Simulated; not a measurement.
# CH6ClSbSi: reading failed and doubtful runs

Aim: try 3 inputs for CH6ClSbSi as typed, read how each ends, and find what has to change.

Program: an electronic-structure code, Gaussian basis. Level of theory: the settings change from run to run. These are calculated values, not measurements.

## 1. The relaxed structure

The geometry comes from an earlier relaxation with PBE0-D4 in a triple-zeta def2 set; it is a stationary point, not always the lowest conformer. Sb takes a core potential in def2 sets; no spin-orbit term is included.

SMILES `C[SiH](Cl)[SbH2]`, 10 atoms, charge 0, spin multiplicity 1.

Atoms are counted from 1 here; the program's logs count them from 0.

Bond lengths: C1–Si2 1.861 Å, C1–H5 1.093 Å, C1–H6 1.093 Å, C1–H7 1.091 Å, Si2–Cl3 2.071 Å, Si2–Sb4 2.573 Å, Si2–H8 1.487 Å, Sb4–H9 1.712 Å, Sb4–H10 1.710 Å. Angles: Si2–C1–H5 110.4°, Si2–C1–H6 109.8°, Si2–C1–H7 110.6°, H5–C1–H6 108.8°, H5–C1–H7 108.7°, H6–C1–H7 108.4°, C1–Si2–Cl3 108.6°, C1–Si2–Sb4 114.7°, C1–Si2–H8 110.6°, Cl3–Si2–Sb4 107.1°, Cl3–Si2–H8 106.4°, Sb4–Si2–H8 109.0°, Si2–Sb4–H9 89.8°, Si2–Sb4–H10 89.9°, H9–Sb4–H10 91.2°.

## 2. Try 1

File in.yaml:

```yaml
crystal:
  periodic: [true, true, true]
  atoms:
    - {symbol: C, position_ang: [-0.896718, -0.188125, -1.023040]}
    - {symbol: Si, position_ang: [0.128180, -0.787597, 0.410444]}
    - {symbol: Cl, position_ang: [1.490140, -2.183200, -0.288255]}
    - {symbol: Sb, position_ang: [1.475359, 1.045779, 1.611381]}
    - {symbol: H, position_ang: [-1.412339, -1.025726, -1.499167]}
    - {symbol: H, position_ang: [-1.642285, 0.529639, -0.671468]}
    - {symbol: H, position_ang: [-0.267062, 0.304272, -1.766250]}
    - {symbol: H, position_ang: [-0.723436, -1.492224, 1.404934]}
    - {symbol: H, position_ang: [0.061104, 2.004210, 1.723819]}
    - {symbol: H, position_ang: [1.870057, 1.741872, 0.100702]}
basis:
  gaussian: {orbitals: def2-SVPD}
hamiltonian: {xc: {name: PBE}, dispersion: d3bj}
```

The run is started by

```
dft run in.yaml --threads 4 --pin off --events-out ev --progress --plain --max-ram 10444MiB
```

The program printed:

```text
Error: YAML parse error: error: line 2 column 3: crystal: missing field `lattice` (a structure is typed as `lattice` and `atoms`, a molecule's as `atoms` in Å alone, or read from a run's directory, `checkpoint`)
 --> <input>:2:3
  |
1 | crystal:
2 |   periodic: [true, true, true]
  |   ^ crystal: missing field `lattice` (a structure is typed as `lattice` and `atoms`, a molecule's as `atoms` in Å alone, or read from a run's directory, `checkpoint`)
3 |   atoms:
4 |     - {symbol: C, position_ang: [-0.896718, -0.188125, -1.023040]}
  |
```

It took 0.05 s on 4 threads of Arm Neoverse V1, shared host.

What is wrong: Refused before any calculation. The molecule is marked periodic without a cell. To mend it, set periodic to false, or give a lattice.

## 3. Try 2

File in.yaml:

```yaml
crystal:
  periodic: [false, false, false]
  atoms:
    - {symbol: C, position_ang: [-0.896718, -0.188125, -1.023040]}
    - {symbol: Si, position_ang: [0.128180, -0.787597, 0.410444]}
    - {symbol: Cl, position_ang: [1.490140, -2.183200, -0.288255]}
    - {symbol: Sb, position_ang: [1.475359, 1.045779, 1.611381]}
    - {symbol: H, position_ang: [-1.412339, -1.025726, -1.499167]}
    - {symbol: H, position_ang: [-1.642285, 0.529639, -0.671468]}
    - {symbol: H, position_ang: [-0.267062, 0.304272, -1.766250]}
    - {symbol: H, position_ang: [-0.723436, -1.492224, 1.404934]}
    - {symbol: H, position_ang: [0.061104, 2.004210, 1.723819]}
    - {symbol: H, position_ang: [1.870057, 1.741872, 0.100702]}
basis:
  gaussian: {orbitals: def2-TZVP, fitting: {mean_field: cc-pVTZ-jkfit}}
total_charge: -1
magnetization: {spin_polarized: true, initial_magnetization: 1}
hamiltonian: {xc: {name: HF}}
correlation: {method: mp2, frozen_orbitals: {C: 9}}
accuracy: high
output: {forces: true}
```

Same command.

The program printed:

```text
Functional definition: HF
  name "HF"
  cite "Fock, Z. Phys. 61, 126 (1930) doi:10.1007/BF01340294"
  parent pbe
  exchange = exact_x
  correlation = 0
Error: "frozen_orbitals" has no count for Si
```

It took 0.05 s on 4 threads of Arm Neoverse V1, shared host.

What is wrong: The program refused the input. Frozen orbitals are typed for one element alone, and the program wants a count for each. It also asks for charge -1 and multiplicity 2, another species or state than the molecule above. To mend it, leave frozen_orbitals out, or give every element a count that its core really has, and set charge and spin to those of the species named.

## 4. Try 3

File in.yaml:

```yaml
crystal:
  periodic: [false, false, false]
  atoms:
    - {symbol: C, position_ang: [-0.849214, -0.213024, -1.063202]}
    - {symbol: Si, position_ang: [0.131920, -0.780353, 0.433034]}
    - {symbol: Cl, position_ang: [1.527362, -2.146370, -0.299417]}
    - {symbol: Sb, position_ang: [1.449451, 1.008723, 1.634874]}
    - {symbol: H, position_ang: [-1.421426, -1.009566, -1.482433]}
    - {symbol: H, position_ang: [-1.684515, 0.501101, -0.666415]}
    - {symbol: H, position_ang: [-0.282098, 0.281408, -1.755612]}
    - {symbol: H, position_ang: [-0.703731, -1.537399, 1.394984]}
    - {symbol: H, position_ang: [-0.008176, 2.039517, 1.768533]}
    - {symbol: H, position_ang: [1.821771, 1.694106, 0.094581]}
basis:
  gaussian: {orbitals: def2-SVP}
hamiltonian: {xc: {name: HF}}
correlation: {method: mp2, frozen_orbitals: {C: 9}}
scf: {lower_state_search: off}
```

Same command.

The program printed:

```text
Functional definition: HF
  name "HF"
  cite "Fock, Z. Phys. 61, 126 (1930) doi:10.1007/BF01340294"
  parent pbe
  exchange = exact_x
  correlation = 0
these checks for a lower state are left out or cut short: stability, starts, cluster_reference, orbital_swaps, neighbouring_geometries, increment
Error: "frozen_orbitals" has no count for Si
```

It took 0.05 s on 4 threads of Arm Neoverse V1, shared host.

Diagnosis: Refused before any calculation. Frozen orbitals are typed for one element alone, and the program wants a count for each. Its coordinates are also moved off the relaxed structure. To mend it, leave frozen_orbitals out, or give every element a count that its core really has.

## 5. How the tries ended

```
try          level    ended                                                                                    cause    time
  1  PBE/def2-SVPD  refused                                           the molecule is marked periodic without a cell  0.05 s
  2  MP2/def2-TZVP  refused  frozen orbitals are typed for one element alone, and the program wants a count for each  0.05 s
  3   MP2/def2-SVP  refused  frozen orbitals are typed for one element alone, and the program wants a count for each  0.05 s
```

**Reading.** 3 refused. A refusal costs next to no computing time.
